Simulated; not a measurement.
# GaAs: Zr on a Ga site

What does Zr on a Ga site do to the electrons of GaAs? The defect is relaxed in a supercell and its densities are compared with the perfect crystal's.

Computed with an electronic-structure code (DFT PBE, scalar-relativistic, plane waves, PAW, unless a step's input says otherwise).

### Step 1. Starting point

It takes space group P6_3mc (No. 186, hexagonal). Conventional cell: a = 3.994 Å, b = 3.994 Å, c = 6.586 Å, α = 90.00°, β = 90.00°, γ = 120.00°. Around Ga (site symmetry 3m) lie 4 As at 2.45 to 2.46 Å. As (site symmetry 3m) has 4 Ga at 2.45 to 2.46 Å as nearest neighbours.

Coordinates:

```xyz
48
Lattice="5.9904 -3.4586 6.5861 -5.9904 3.4586 6.5861 -5.9904 -10.3757 -6.5861" Properties=species:S:1:pos:R:3 pbc="T T T"
Ga   -3.9936    2.3057    6.5860
Ga    1.9968   -1.1529    6.5860
Ga   -5.9904   -8.0700    6.5860
Ga   -5.9904   -8.0700   -0.0001
Ga   -1.9968   -8.0700   -0.0001
Ga   -1.9968   -8.0700    6.5860
Ga   -3.9936   -4.6114   -0.0001
Ga   -3.9936   -4.6114    6.5860
Ga    0.0000   -4.6114    6.5860
Ga   -5.9904   -1.1528    6.5860
Ga   -1.9968   -1.1529    6.5860
Ga    3.9936   -4.6114    6.5860
Ga   -1.9968    1.1529    3.2929
Ga   -1.9968    1.1529    9.8791
Ga   -3.9936   -9.2228    3.2929
Ga   -3.9936   -9.2228   -3.2932
Ga   -5.9904   -5.7643    3.2930
Ga    0.0000   -9.2228    3.2930
Ga   -7.9872   -2.3057    3.2929
Ga   -1.9968   -5.7642    3.2929
Ga    1.9968   -5.7642    3.2929
Ga   -3.9936   -2.3057    3.2929
Ga    0.0000   -2.3057    3.2930
Ga    0.0000   -2.3057    9.8791
As    1.9968   -1.1529    2.4633
As    1.9968   -1.1529    9.0494
As   -5.9904   -8.0700   -4.1228
As   -5.9904   -8.0700    2.4633
As   -1.9968   -8.0700    2.4633
As   -7.9872   -4.6114    2.4633
As   -3.9936   -4.6114    2.4633
As    1.9968   -8.0700    2.4633
As   -5.9904   -1.1528    2.4633
As    0.0000   -4.6114    2.4633
As   -1.9968   -1.1529    9.0494
As   -1.9968   -1.1529    2.4633
As   -1.9968    1.1529    5.7564
As    3.9936   -2.3057    5.7564
As   -3.9936   -9.2228    5.7564
As   -3.9936   -9.2228   -0.8298
As   -5.9904   -5.7643    5.7564
As   -5.9904   -5.7643   -0.8297
As   -1.9968   -5.7642   -0.8297
As   -1.9968   -5.7642    5.7564
As    1.9968   -5.7642    5.7564
As   -3.9936   -2.3057    5.7564
As    0.0000   -2.3057    5.7564
As   -5.9904    1.1528    5.7564
```

The runs take a perfect supercell of 48 atoms; the defect goes to fractional position (0.167, 0.833, 0.000).

### Step 2. The perfect supercell

Contents of input.yaml:

```yaml
crystal:
  lattice:
    - [5.990386, -3.458551, 6.586109]
    - [-5.990386, 3.458551, 6.586109]
    - [-5.990386, -10.375652, -6.586108]
  atoms:
    - { symbol: Ga, position: [0.166659, 0.833325, 0.0] }
    - { symbol: Ga, position: [0.666659, 0.333325, 0.0] }
    - { symbol: Ga, position: [0.833325, 0.999991, 0.833333] }
    - { symbol: Ga, position: [0.333325, 0.499991, 0.833333] }
    - { symbol: Ga, position: [0.499993, 0.166659, 0.666667] }
    - { symbol: Ga, position: [0.999993, 0.666659, 0.666667] }
    - { symbol: Ga, position: [0.166659, 0.333325, 0.5] }
    - { symbol: Ga, position: [0.666659, 0.833325, 0.5] }
    - { symbol: Ga, position: [0.833325, 0.499991, 0.333333] }
    - { symbol: Ga, position: [0.333325, 0.999991, 0.333333] }
    - { symbol: Ga, position: [0.499993, 0.666659, 0.166667] }
    - { symbol: Ga, position: [0.999993, 0.166659, 0.166667] }
    - { symbol: Ga, position: [0.083325, 0.416659, 0.0] }
    - { symbol: Ga, position: [0.583325, 0.916659, 0.0] }
    - { symbol: Ga, position: [0.749991, 0.583325, 0.833333] }
    - { symbol: Ga, position: [0.249991, 0.083325, 0.833333] }
    - { symbol: Ga, position: [0.416659, 0.749993, 0.666667] }
    - { symbol: Ga, position: [0.916659, 0.249993, 0.666667] }
    - { symbol: Ga, position: [0.083325, 0.916659, 0.5] }
    - { symbol: Ga, position: [0.583325, 0.416659, 0.5] }
    - { symbol: Ga, position: [0.749991, 0.083325, 0.333333] }
    - { symbol: Ga, position: [0.249991, 0.583325, 0.333333] }
    - { symbol: Ga, position: [0.416659, 0.249993, 0.166667] }
    - { symbol: Ga, position: [0.916659, 0.749993, 0.166667] }
    - { symbol: As, position: [0.353675, 0.020341, 0.0] }
    - { symbol: As, position: [0.853675, 0.520341, 0.0] }
    - { symbol: As, position: [0.020341, 0.187007, 0.833333] }
    - { symbol: As, position: [0.520341, 0.687007, 0.833333] }
    - { symbol: As, position: [0.687009, 0.353675, 0.666667] }
    - { symbol: As, position: [0.187009, 0.853675, 0.666667] }
    - { symbol: As, position: [0.353675, 0.520341, 0.5] }
    - { symbol: As, position: [0.853675, 0.020341, 0.5] }
    - { symbol: As, position: [0.020341, 0.687007, 0.333333] }
    - { symbol: As, position: [0.520341, 0.187007, 0.333333] }
    - { symbol: As, position: [0.687009, 0.853675, 0.166667] }
    - { symbol: As, position: [0.187009, 0.353675, 0.166667] }
    - { symbol: As, position: [0.270341, 0.603675, 0.0] }
    - { symbol: As, position: [0.770341, 0.103675, 0.0] }
    - { symbol: As, position: [0.937007, 0.770341, 0.833333] }
    - { symbol: As, position: [0.437007, 0.270341, 0.833333] }
    - { symbol: As, position: [0.603675, 0.937009, 0.666667] }
    - { symbol: As, position: [0.103675, 0.437009, 0.666667] }
    - { symbol: As, position: [0.270341, 0.103675, 0.5] }
    - { symbol: As, position: [0.770341, 0.603675, 0.5] }
    - { symbol: As, position: [0.937007, 0.270341, 0.333333] }
    - { symbol: As, position: [0.437007, 0.770341, 0.333333] }
    - { symbol: As, position: [0.603675, 0.437009, 0.166667] }
    - { symbol: As, position: [0.103675, 0.937009, 0.166667] }
basis:
  ecutwfc: 420
  fft_grid_basis: typed
kpoints:
  mp_grid: { grid: [2, 2, 2] }
hamiltonian:
  xc: pbe
  pseudopotentials: { kind: paw }
scf:
  occupations: { method: gaussian, width: 0.05 }
output:
  forces: true
  stress: false
  eigenvalues: true
  bader: false
  write_density: true
  volumetric_format: npy
```

The run is started by

```bash
dft run input.yaml --threads 8 --pin off --max-ram 16384MiB --backend cpu --events-out ev --progress --plain --runs-dir out
```

What it wrote, shortened:

```text
Warning: the atoms were moved onto the symmetric positions of the space group found under crystal.symmetry.tolerance 1.0e-5 (fractional; no operation is sought that the atoms, as they stand in a round, miss by more than twice it, and no atom is moved by as much as it), and the run uses [...]
Warning: RAYON_NUM_THREADS=8 ignored (pool sized by the plan → 8); use --threads N
[...]
Pseudopotentials: kind: paw
Pseudopotential: Ga, paw, valence charge 13, recommended cutoff 420 eV (normal), Ga.paw
Pseudopotential: As, paw, valence charge 15, recommended cutoff 420 eV (normal), As.paw
Functional definition: PBE
[...]
Crystal: 48 atoms, lattice volume = 1091.611 Å³
Basis set: ecut = 420 eV, 21217 PW (Γ), exchange–correlation on 128×128×192 points (8 copies of the dense FFT grid, shifted against one another)
[...]
SCF iter   1: F=—  HF=-207355.635223 eV  |F-HF|=—  |Δ(HF+E_count)|=         —  Δρ=1.54e-3  dr2=4.27e-2  ethr=1.77e-3  ⟨swp⟩=6.0  Hψ=7182  notcnv=0  defer=4
[...]
SCF iter   8: F=-207355.602306 eV  HF=-207355.602306 eV  |F-HF|=2.97e-8  |Δ(HF+E_count)|=   1.56e-7  Δρ=8.69e-7  dr2=9.82e-9  ethr=1.49e-11  ⟨swp⟩=8.4  Hψ=8229  notcnv=0
[...]
SCF converged after 8 iterations
Free energy (F): -207355.602306 eV
[...]
E sigma→0 (E₀):  -207355.602306 eV
Fermi energy:    8.424624 eV
[...]
--- Forces (eV/Å), atoms counted from 1 ---
  atom   1  Ga     0.00673539    -0.00388868     0.01438400
  atom   2  Ga     0.00673539    -0.00388868     0.01438400
  atom   3  Ga     0.00673539    -0.00388868     0.01438400
  atom   4  Ga     0.00673539    -0.00388868     0.01438400
  atom   5  Ga     0.00673539    -0.00388868     0.01438400
  atom   6  Ga     0.00673539    -0.00388868     0.01438400
  atom   7  Ga     0.00673539    -0.00388868     0.01438400
  atom   8  Ga     0.00673539    -0.00388868     0.01438400
[...]
--- Band table (eV; the first three rows and the last of 5) ---
[...]
```

Wall time 8.2 s (8 threads of AMD EPYC 9R45 (Zen 5), shared host); peak memory 8.9 GiB.

(Part 1 of 3 ends here.)
